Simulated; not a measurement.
# Ti3GeC2: one candidate structure, part 2 of 4

Where does Ti3GeC2 go from the start given, structure listed in a database for this formula (P6_3/mmc, No. 194)?

DFT PBEsol, scalar-relativistic, plane waves, PAW. Earlier steps stand in the parts before.

## (3) Coarse relaxation

File input.yaml:

```yaml
crystal:
  lattice:
    - [3.0923223034, 0.0, 0.0]
    - [-1.5461611517, 2.6780296715, 0.0]
    - [0.0, 0.0, 17.81360626]
  atoms:
    - { symbol: Ti, position: [0.66666667, 0.33333333, 0.86700456] }
    - { symbol: Ti, position: [0.33333333, 0.66666667, 0.13299544] }
    - { symbol: Ti, position: [0.33333333, 0.66666667, 0.36700456] }
    - { symbol: Ti, position: [0.66666667, 0.33333333, 0.63299544] }
    - { symbol: Ti, position: [0.0, 0.0, 0.0] }
    - { symbol: Ti, position: [0.0, 0.0, 0.5] }
    - { symbol: Ge, position: [0.0, 0.0, 0.75] }
    - { symbol: Ge, position: [0.0, 0.0, 0.25] }
    - { symbol: C, position: [0.66666667, 0.33333333, 0.427978] }
    - { symbol: C, position: [0.33333333, 0.66666667, 0.572022] }
    - { symbol: C, position: [0.33333333, 0.66666667, 0.927978] }
    - { symbol: C, position: [0.66666667, 0.33333333, 0.072022] }
basis:
  ecutwfc: 420
kpoints:
  mp_grid: { grid: [6, 6, 1] }
hamiltonian:
  xc: pbesol
scf:
  occupations: { method: gaussian, width: 0.1 }
  lower_state_search: "off"
output:
  forces: true
  stress: true
  eigenvalues: true
relax:
  adjacent_minimum: "off"
  f_tol: 0.04
  max_steps: 70
  cell: { stress_tol: 0.4 }
```

On the command line:

```console
dft run input.yaml --threads 1 --pin off --max-ram 2560MiB --backend cpu --events-out ev --progress --plain --runs-dir out
```

The program printed:

```text
Warning: RAYON_NUM_THREADS=1 ignored (pool sized by the plan → 1); use --threads N
Engine: dft, aarch64-unknown-linux-gnu
Pseudopotentials: kind: paw
Pseudopotential: Ti, paw, valence charge 12, recommended cutoff 420 eV (normal), Ti.paw
Pseudopotential: Ge, paw, valence charge 14, recommended cutoff 420 eV (normal), Ge.paw
Pseudopotential: C, paw, valence charge 4, recommended cutoff 420 eV (normal), C.paw
Functional definition: PBEsol
  exchange = pbesol_x
  correlation = pbesol_c
Crystal: 12 atoms, lattice volume = 147.520 Å³
Basis set: ecut = 420 eV, 2879 PW (Γ), exchange–correlation on 48×48×240 points (8 copies of the dense FFT grid, shifted against one another)
Bands: 70, of which v1, the nominal top of the filled ones, is band 58 counted from 1 (57 counted from 0)
Symmetry: 24 space group operations
Space group: P63/mmc (ITA 194), of the structure as read, at distance tolerance 5.3e-5 Å
k-points: 7 of 36
Non-local potential: Ti, projectors of the file, l = 0: 3, l = 1: 2, l = 2: 3, l = 3: 1
Non-local potential: Ge, projectors of the file, l = 0: 2, l = 1: 2, l = 2: 3, l = 3: 1
Non-local potential: C, projectors of the file, l = 0: 2, l = 1: 2, l = 2: 1
PAW form: soft (Blöchl's): semilocal exchange-correlation on the pseudo side does not see the compensation charge
PAW frozen core: Ti, regenerated for the run's functional, and the local potential with it (the file was generated under x = pbe(κ = 0.804, μ = 0.2195149727645171), c = pbe(β = 0.06672455060314922))
PAW frozen core: Ge, regenerated for the run's functional, and the local potential with it (the file was generated under x = pbe(κ = 0.804, μ = 0.2195149727645171), c = pbe(β = 0.06672455060314922))
PAW frozen core: C, regenerated for the run's functional, and the local potential with it (the file was generated under x = pbe(κ = 0.804, μ = 0.2195149727645171), c = pbe(β = 0.06672455060314922))
PAW one-centre angular grid: Ti, 590 points (default); XC on 64 Gauss nodes
PAW one-centre angular grid: Ge, 590 points (default); XC on 64 Gauss nodes
PAW one-centre angular grid: C, 110 points (default); XC on 64 Gauss nodes
Initial density: superposition of atomic densities (neutral atoms: chi_scale 0, normalization atom), corrected by the library's trained network
Initial wavefunctions: pseudopotential atomic-orbital guess
Functional: x = pbesol(κ = 0.804, μ = 0.12345679012345678), c = pbesol(β = 0.046)
SCF iter   1: F=—  HF=-24348.343577 eV  |F-HF|=—  |Δ(HF+E_count)|=         —  Δρ=6.74e-3  dr2=1.46e-1  ethr=1.77e-3  ⟨swp⟩=5.0  Hψ=1831  notcnv=0
preconditioner: auto → Resta (q_TF=auto, 2.621 Å⁻¹)  ε∞=5.4  [insulator: Δε(μ)=0.218 eV  Ē_g=11.997 eV  σ=0.100 eV  W_gap=0.68  n_scr=56 (ndim 8)  ℏωp=25.2 eV  f_vac=0.000  D(μ)=4.21/eV (n_scr^D=12)  ε∞_Penn≈5.4]
SCF iter   2: F=—  HF=-24348.318184 eV  |F-HF|=—  |Δ(HF+E_count)|=   2.54e-2  Δρ=2.58e-3  dr2=1.56e-2  ethr=1.26e-4  ⟨swp⟩=2.0  Hψ=595  notcnv=0
SCF iter   3: F=—  HF=-24348.314386 eV  |F-HF|=—  |Δ(HF+E_count)|=   3.80e-3  Δρ=7.15e-4  dr2=8.22e-4  ethr=1.35e-5  ⟨swp⟩=2.1  Hψ=627  notcnv=0
SCF iter   4: F=—  HF=-24348.314222 eV  |F-HF|=—  |Δ(HF+E_count)|=   1.64e-4  Δρ=2.29e-4  dr2=4.73e-5  ethr=7.09e-7  ⟨swp⟩=2.0  Hψ=685  notcnv=0
SCF iter   5: F=—  HF=-24348.314332 eV  |F-HF|=—  |Δ(HF+E_count)|=   1.09e-4  Δρ=5.32e-5  dr2=3.08e-6  ethr=4.07e-8  ⟨swp⟩=2.0  Hψ=687  notcnv=0
SCF iter   6: F=—  HF=-24348.314331 eV  |F-HF|=—  |Δ(HF+E_count)|=   3.19e-7  Δρ=1.87e-5  dr2=6.04e-7  ethr=2.66e-9  ⟨swp⟩=2.0  Hψ=689  notcnv=0
SCF iter   7: F=-24348.314331 eV  HF=-24348.314331 eV  |F-HF|=1.27e-8  |Δ(HF+E_count)|=   1.56e-7  Δρ=5.38e-6  dr2=3.67e-8  ethr=8.62e-11  ⟨swp⟩=7.6  Hψ=1946  notcnv=0
SCF 1 converged in 7 iterations: F = -24348.314331 eV  dr2 = 3.67e-8
relax step   1: F+E_penalty+E_count = -24348.31433116 eV  Δ(F+E_penalty+E_count) = +0.000e0 eV  max|allowed force component| = 1.630e-1 eV/Å  Δτ_max = 0.0000 Å  P = -4.886 GPa  Ω = 147.520 Å³  (7 SCF iters, dr2 threshold 1.00e-7 eV, accepted)
Crystal: 12 atoms, lattice volume = 143.403 Å³
Basis set: ecut = 420 eV, 2795 PW (Γ), exchange–correlation on 48×48×240 points (8 copies of the dense FFT grid, shifted against one another)
Initial density: handed on by an earlier stage of this run
Initial wavefunctions: those handed on with the density
iter 1 solved again at ethr=5.04e-5 eV; its pass at ethr=3.10e-3 eV (dr2=5.84e-2 eV) is discarded
SCF iter   1: F=—  HF=-24348.383330 eV  |F-HF|=—  |Δ(HF+E_count)|=         —  Δρ=4.62e-3  dr2=6.55e-2  ethr=5.04e-5  ⟨swp⟩=1.9  Hψ=2387  notcnv=0
preconditioner: auto → Resta (q_TF=auto, 2.634 Å⁻¹)  ε∞=5.4  [insulator: Δε(μ)=0.183 eV  Ē_g=12.145 eV  σ=0.100 eV  W_gap=0.59  n_scr=56 (ndim 8)  ℏωp=25.6 eV  f_vac=0.000  D(μ)=3.84/eV (n_scr^D=12)  ε∞_Penn≈5.4]
SCF iter   2: F=—  HF=-24348.373380 eV  |F-HF|=—  |Δ(HF+E_count)|=   9.95e-3  Δρ=1.06e-3  dr2=2.56e-3  ethr=5.04e-5  ⟨swp⟩=2.0  Hψ=638  notcnv=0
SCF iter   3: F=—  HF=-24348.373049 eV  |F-HF|=—  |Δ(HF+E_count)|=   3.31e-4  Δρ=4.40e-4  dr2=2.72e-4  ethr=2.21e-6  ⟨swp⟩=2.0  Hψ=598  notcnv=0
SCF iter   4: F=—  HF=-24348.373023 eV  |F-HF|=—  |Δ(HF+E_count)|=   2.61e-5  Δρ=9.73e-5  dr2=1.23e-5  ethr=2.34e-7  ⟨swp⟩=2.0  Hψ=639  notcnv=0
SCF iter   5: F=—  HF=-24348.373021 eV  |F-HF|=—  |Δ(HF+E_count)|=   2.54e-6  Δρ=2.58e-5  dr2=8.75e-7  ethr=1.06e-8  ⟨swp⟩=2.0  Hψ=720  notcnv=0
SCF iter   6: F=-24348.373020 eV  HF=-24348.373020 eV  |F-HF|=9.36e-8  |Δ(HF+E_count)|=   5.61e-7  Δρ=1.21e-5  dr2=1.96e-7  ethr=7.54e-10  ⟨swp⟩=6.1  Hψ=1787  notcnv=0
SCF 2 converged in 6 iterations: F = -24348.373020 eV  dr2 = 1.96e-7
relax step   2: F+E_penalty+E_count = -24348.37301987 eV  Δ(F+E_penalty+E_count) = -5.869e-2 eV  max|allowed force component| = 5.840e-2 eV/Å  Δτ_max = 0.0087 Å  P = +0.490 GPa  Ω = 143.403 Å³  energy of the carried Pulay correction = +3.974e-3 eV  (6 SCF iters, dr2 threshold 1.20e-6 eV, accepted)
Crystal: 12 atoms, lattice volume = 143.886 Å³
iter 1 solved again at ethr=7.51e-6 eV; its pass at ethr=3.10e-3 eV (dr2=8.71e-3 eV) is discarded
SCF iter   1: F=—  HF=-24348.376440 eV  |F-HF|=—  |Δ(HF+E_count)|=         —  Δρ=1.12e-3  dr2=8.54e-3  ethr=7.51e-6  ⟨swp⟩=2.6  Hψ=2233  notcnv=0
preconditioner: auto → Resta (q_TF=auto, 2.632 Å⁻¹)  ε∞=5.4  [insulator: Δε(μ)=0.191 eV  Ē_g=12.151 eV  σ=0.100 eV  W_gap=0.63  n_scr=56 (ndim 8)  ℏωp=25.5 eV  f_vac=0.000  D(μ)=4.07/eV (n_scr^D=12)  ε∞_Penn≈5.4]
SCF iter   2: F=—  HF=-24348.375789 eV  |F-HF|=—  |Δ(HF+E_count)|=   6.50e-4  Δρ=4.69e-4  dr2=6.43e-4  ethr=7.36e-6  ⟨swp⟩=1.6  Hψ=496  notcnv=0
SCF iter   3: F=—  HF=-24348.375743 eV  |F-HF|=—  |Δ(HF+E_count)|=   4.60e-5  Δρ=1.30e-4  dr2=3.91e-5  ethr=5.54e-7  ⟨swp⟩=1.7  Hψ=518  notcnv=0
SCF iter   4: F=—  HF=-24348.375740 eV  |F-HF|=—  |Δ(HF+E_count)|=   3.31e-6  Δρ=3.34e-5  dr2=4.21e-6  ethr=3.37e-8  ⟨swp⟩=2.0  Hψ=597  notcnv=0
iter 5 did not close the SCF: its close was put off for the readings that it lacked (scf_convergence_deferred on its scf_iter line)
SCF iter   5: F=-24348.375739 eV  HF=-24348.375740 eV  |F-HF|=5.97e-7  |Δ(HF+E_count)|=   4.09e-7  Δρ=1.22e-5  dr2=6.38e-7  ethr=3.63e-9  ⟨swp⟩=2.0  Hψ=629  notcnv=0
SCF iter   6: F=-24348.375740 eV  HF=-24348.375740 eV  |F-HF|=4.95e-8  |Δ(HF+E_count)|=   8.06e-8  Δρ=3.84e-6  dr2=5.46e-8  ethr=5.50e-10  ⟨swp⟩=2.9  Hψ=1667  notcnv=0
SCF 3 converged in 6 iterations: F = -24348.375740 eV  dr2 = 5.46e-8
relax step   3: F+E_penalty+E_count = -24348.37573952 eV  Δ(F+E_penalty+E_count) = -2.720e-3 eV  max|allowed force component| = 2.034e-2 eV/Å  Δτ_max = 0.0078 Å  P = -0.014 GPa  Ω = 143.886 Å³  energy of the carried Pulay correction = +3.503e-3 eV  (6 SCF iters, dr2 threshold 1.20e-6 eV, accepted)
Initial wavefunctions: pseudopotential atomic-orbital guess (no wavefunctions were taken with the density)
iter 1 solved again at ethr=2.89e-8 eV; its pass at ethr=3.10e-3 eV (dr2=3.36e-5 eV) is discarded
SCF iter   1: F=—  HF=-24348.372925 eV  |F-HF|=—  |Δ(HF+E_count)|=         —  Δρ=6.21e-5  dr2=1.27e-6  ethr=2.89e-8  ⟨swp⟩=3.4  Hψ=2966  notcnv=0
preconditioner: auto → Resta (q_TF=auto, 2.632 Å⁻¹)  ε∞=5.4  [insulator: Δε(μ)=0.182 eV  Ē_g=12.154 eV  σ=0.100 eV  W_gap=0.61  n_scr=56 (ndim 8)  ℏωp=25.5 eV  f_vac=0.000  D(μ)=4.07/eV (n_scr^D=12)  ε∞_Penn≈5.4]
SCF iter   2: F=—  HF=-24348.372976 eV  |F-HF|=—  |Δ(HF+E_count)|=   5.11e-5  Δρ=3.22e-5  dr2=2.24e-7  ethr=1.10e-9  ⟨swp⟩=2.0  Hψ=711  notcnv=0
SCF iter   3: F=—  HF=-24348.372976 eV  |F-HF|=—  |Δ(HF+E_count)|=   2.33e-7  Δρ=9.38e-6  dr2=1.89e-8  ethr=1.93e-10  ⟨swp⟩=3.0  Hψ=759  notcnv=0
iter 4 did not close the SCF: its close was put off for the readings that it lacked (scf_convergence_deferred on its scf_iter line)
SCF iter   4: F=-24348.372976 eV  HF=-24348.372976 eV  |F-HF|=9.90e-10  |Δ(HF+E_count)|=   1.73e-8  Δρ=9.38e-7  dr2=8.77e-10  ethr=1.63e-11  ⟨swp⟩=2.0  Hψ=716  notcnv=0
iter 5 did not close the SCF: its close was put off for the readings that it lacked (scf_convergence_deferred on its scf_iter line)
SCF iter   5: F=-24348.372976 eV  HF=-24348.372976 eV  |F-HF|=2.18e-11  |Δ(HF+E_count)|=  3.24e-10  Δρ=2.89e-7  dr2=9.58e-11  ethr=1.00e-12  ⟨swp⟩=2.0  Hψ=719  notcnv=0
SCF iter   6: F=-24348.372976 eV  HF=-24348.372976 eV  |F-HF|=7.28e-12  |Δ(HF+E_count)|=  7.28e-12  Δρ=5.71e-8  dr2=5.45e-12  ethr=1.00e-12  ⟨swp⟩=2.7  Hψ=1189  notcnv=0
SCF 4 converged in 6 iterations: F = -24348.372976 eV  dr2 = 5.45e-12
relax step   4: F+E_penalty+E_count = -24348.37297612 eV  Δ(F+E_penalty+E_count) = +2.763e-3 eV  max|allowed force component| = 2.034e-2 eV/Å  Δτ_max = 0.0000 Å  P = -0.040 GPa  Ω = 143.886 Å³  stress off target by 2.59e-1 GPa  SCF on the basis re-selected at this cell (its energy is not comparable with the rows above)  (6 SCF iters)
basis re-selected at this cell: Δ(F+E_penalty+E_count) = +2.763e-3 eV, ΔP = -0.026 GPa vs the last step (what re-selecting the basis moved, of the pressure what is left beyond the Pulay correction that the steps carried, after the strain that the cell walked since its last selection, with what the two solves' SCF thresholds leave and, on support functions, any second-order correction that the steps lacked; it is no measure of the basis error at this ecutwfc). This SCF's stress stands 2.59e-1 GPa from its target on what of the cell is left free (relax.cell.stress_tol is 4.00e-1 GPa) and its largest allowed force component is 2.03e-2 eV/Å (relax.f_tol is 4.00e-2 eV/Å): within both
SCF converged after 6 iterations
Free energy (F): -24348.372976 eV
Harris-Foulkes:  -24348.372976 eV  (|F-HF|=7.28e-12)
Internal energy: -24348.352609 eV  (E = F + TS)
E sigma→0 (E₀):  -24348.362792 eV
Entropy (-TS):   -0.020367 eV (-1.697 meV/atom)
Fermi energy:    14.567966 eV
--- Per-component energies (eV) ---
  E_band       = -871.951190
  E_kinetic    = 2228.494260
  E_local      = -8704.118094  (includes V_loc(G=0)·N_el)
  E_nonlocal   = 990.973502
  E_hartree    = 3696.783129
  E_xc         = -934.828145
  E_vxc        = -1114.305551  (∫ρ·V_xc dr)
  E_paw        = -10468.017901  (= ΣΔE_a)
  E_vpaw       = -1666.563036  (= ΣTr[D̂ρ^β])
  E_aug_tail   = 0.001484  (compensation charges beyond the density's cutoff)
  E_ewald      = -11160.397426
  E_core_change = 2.756580  (= ΣΔE_core)
  E_smearing   = -0.020367  (= −TS)
  E_closure    = 0.000000  (closes the sum)
  Σ components = -24348.372976   (vs F -24348.372976, Δ=0.00e0)
--- Forces (eV/Å), atoms counted from 1 ---
  atom   1  Ti     0.00000000     0.00000000     0.02034391
  atom   2  Ti    -0.00000000    -0.00000000    -0.02034391
  atom   3  Ti    -0.00000000    -0.00000000     0.02034391
  atom   4  Ti     0.00000000     0.00000000    -0.02034391
  atom   5  Ti     0.00000000     0.00000000     0.00000000
  atom   6  Ti     0.00000000     0.00000000     0.00000000
  atom   7  Ge    -0.00000000    -0.00000000    -0.00000000
  atom   8  Ge    -0.00000000     0.00000000     0.00000000
  atom   9  C      0.00000000     0.00000000    -0.00770941
  atom  10  C      0.00000000    -0.00000000     0.00770941
  atom  11  C      0.00000000    -0.00000000    -0.00770941
  atom  12  C      0.00000000     0.00000000     0.00770941
  max |Σ_I F_I| component: 6.48e-17 eV/Å
--- Stress (GPa, compression-positive) ---
        0.069395      -0.000000       0.000000
       -0.000000       0.069395       0.000000
        0.000000       0.000000      -0.258529
  P = ⅓ Tr σ = -0.0399 GPa (-0.399 kbar)
--- Band table (eV; the first three rows and the last of 7) ---
  k-point 0: bands = ["-41.8884", "-41.8881", "-41.8758", "-41.8755", "-41.7299", "-41.7299", "-18.5415", "-18.5351", "-18.3611", "-18.3507", "-18.0892", "-18.0892", "-18.0891", "-18.0891", "-18.0835", "-18.0835", "-18.0833", "-18.0833", "-18.0304", "-18.0263", "-17.9341", "-17.9341", "-17.9341", "-17.9341", "-9.8089", "-9.8089", "-9.8089", "-9.8089", "-9.6880", "-9.6880", "-9.6844", "-9.6844", "-9.6844", "-9.6844", "2.2841", "2.5806", "2.9112", "3.7184", "4.0829", "4.7501", "8.4898", "9.2053", "10.3605", "11.6129", "11.6129", "11.6307", "11.6307", "11.8406", "12.0862", "12.8426", "12.8426", "12.8936", "12.8936", "13.2216", "15.0177", "15.0678", "15.0678", "15.0924", "15.0924", "15.2030", "16.0057", "16.0057", "16.0823", "16.0823", "16.1599", "16.1599", "16.1635", "16.1635", "17.1868", "17.1868"]
  k-point 1: bands = ["-41.8735", "-41.8733", "-41.8636", "-41.8633", "-41.7202", "-41.7202", "-18.5050", "-18.4998", "-18.3607", "-18.3522", "-18.1956", "-18.1933", "-18.1823", "-18.1815", "-18.1169", "-18.1169", "-18.1050", "-18.1050", "-18.0204", "-18.0182", "-18.0124", "-18.0118", "-17.9495", "-17.9495", "-9.8121", "-9.8121", "-9.7908", "-9.7908", "-9.6933", "-9.6932", "-9.6865", "-9.6865", "-9.6765", "-9.6765", "2.8193", "3.0441", "3.4445", "4.1489", "4.2909", "4.8504", "9.1029", "9.7011", "10.1081", "11.0608", "11.2723", "11.7736", "11.7874", "11.8780", "11.9234", "12.1480", "12.6994", "12.7552", "12.7870", "13.1075", "14.2314", "14.3607", "14.6196", "14.7732", "15.3003", "15.4379", "15.4431", "15.6019", "15.7444", "16.0113", "16.0909", "16.2982", "16.3925", "16.4929", "17.2156", "17.2820"]
  k-point 2: bands = ["-41.8434", "-41.8432", "-41.8390", "-41.8387", "-41.7011", "-41.7011", "-18.4664", "-18.4653", "-18.4141", "-18.4099", "-18.3683", "-18.3668", "-18.3171", "-18.3112", "-18.1710", "-18.1708", "-18.1480", "-18.1479", "-18.1338", "-18.1316", "-18.0372", "-18.0361", "-17.9813", "-17.9812", "-9.8210", "-9.8210", "-9.7545", "-9.7545", "-9.7107", "-9.7107", "-9.6908", "-9.6908", "-9.6518", "-9.6518", "4.0130", "4.0625", "4.5266", "4.6388", "5.4201", "5.5071", "9.6186", "9.9145", "10.3147", "10.7189", "10.7565", "11.1518", "11.7389", "11.7829", "11.7851", "11.8019", "12.1455", "12.3605", "12.3926", "12.6665", "12.6685", "12.7137", "13.3171", "13.3243", "15.6871", "15.7589", "16.0307", "16.0567", "16.1361", "16.3865", "16.5830", "16.6566", "16.6999", "16.9222", "17.0349", "17.2215"]
  k-point 6: bands = ["-41.8205", "-41.8205", "-41.8203", "-41.8203", "-41.6870", "-41.6870", "-18.4106", "-18.4091", "-18.4026", "-18.4026", "-18.4020", "-18.4020", "-18.3295", "-18.3275", "-18.3249", "-18.3249", "-18.3224", "-18.3224", "-18.1169", "-18.1169", "-18.1155", "-18.1155", "-18.0508", "-18.0503", "-9.7758", "-9.7758", "-9.7739", "-9.7739", "-9.7105", "-9.7105", "-9.7070", "-9.7070", "-9.6395", "-9.6395", "4.9024", "4.9024", "4.9026", "4.9026", "7.7616", "7.7638", "9.9975", "10.0114", "10.4066", "10.4066", "10.7134", "10.7134", "10.8440", "10.8440", "11.1602", "11.1867", "11.8220", "11.8220", "11.8307", "11.8307", "12.2970", "12.2970", "12.4334", "12.4687", "14.7216", "14.7216", "15.6464", "15.8745", "16.4957", "16.4957", "16.6034", "16.6034", "16.8197", "17.3679", "17.3679", "17.3787"]
--- Relaxed structure (3 steps of the walk, 3 accepted, 1 SCFs on fresh bases) ---
  F+E_penalty+E_count = -24348.37297612 eV   max|allowed force component| = 2.034e-2 eV/Å   (the final SCF, on the basis selected at the relaxed cell)
  cell:  # Å, volume = 143.8856 Å³
    - [3.0679847861832275, 0.0, 0.0]
    - [-1.5339923930916137, 2.656952763258844, 0.0]
    - [0.0, 0.0, 17.651447822401554]
  atoms:
    - { symbol: Ti, position: [0.6666666666666665, 0.33333333333333326, 0.8669540203444893] }
    - { symbol: Ti, position: [0.33333333333333326, 0.6666666666666665, 0.1330459796555107] }
    - { symbol: Ti, position: [0.33333333333333326, 0.6666666666666665, 0.36695402034448926] }
    - { symbol: Ti, position: [0.6666666666666665, 0.33333333333333326, 0.6330459796555107] }
    - { symbol: Ti, position: [-3.918152431848085e-35, -1.0712477075563945e-34, 1.3187137252083452e-20] }
    - { symbol: Ti, position: [-8.724786588971166e-37, -1.5506872410082072e-34, 0.5] }
    - { symbol: Ge, position: [4.483869451410522e-34, 7.019294419442949e-34, 0.75] }
    - { symbol: Ge, position: [-9.622868724809837e-34, -8.322770651015067e-34, 0.25] }
    - { symbol: C, position: [0.6666666666666665, 0.33333333333333326, 0.4283694523583905] }
    - { symbol: C, position: [0.33333333333333326, 0.6666666666666665, 0.5716305476416096] }
    - { symbol: C, position: [0.33333333333333326, 0.6666666666666665, 0.9283694523583904] }
    - { symbol: C, position: [0.6666666666666665, 0.33333333333333326, 0.07163054764160957] }
```

It took 20 s on 1 thread of Arm Neoverse V2, shared host; peak memory 0.45 GiB.

Relaxation path:

| step | E - E(step 1) (eV/cell) | largest force component (eV/Å) | pressure (GPa) | volume (Å³) |
| --- | --- | --- | --- | --- |
| 1 | 0.0000 | 0.1630 | -4.89 | 147.52 |
| 2 | -0.0587 | 0.0584 | 0.49 | 143.40 |
| 3 | -0.0614 | 0.0203 | -0.01 | 143.89 |
| 4 | -0.0586 | 0.0203 | -0.04 | 143.89 |

Step 1 is the start. Step 4 repeats the geometry before it on a plane-wave basis chosen anew for that cell, so its energy need not be comparable with the rows above.

|  | before | after | change |
| --- | --- | --- | --- |
| a (Å) | 3.092 | 3.068 | -0.8 % |
| b (Å) | 3.092 | 3.068 | -0.8 % |
| c (Å) | 17.814 | 17.651 | -0.9 % |
| volume (Å³/atom) | 12.29 | 11.99 | -2.5 % |
| shortest distance (Å) | 2.090 | 2.077 | -0.6 % |
| space group (0.01 Å) | P6_3/mmc | P6_3/mmc | same |

Forces and stress were held to the start's 24 operations: a distortion of lower symmetry was not tested.

(Part 2 of 4 ends here.)
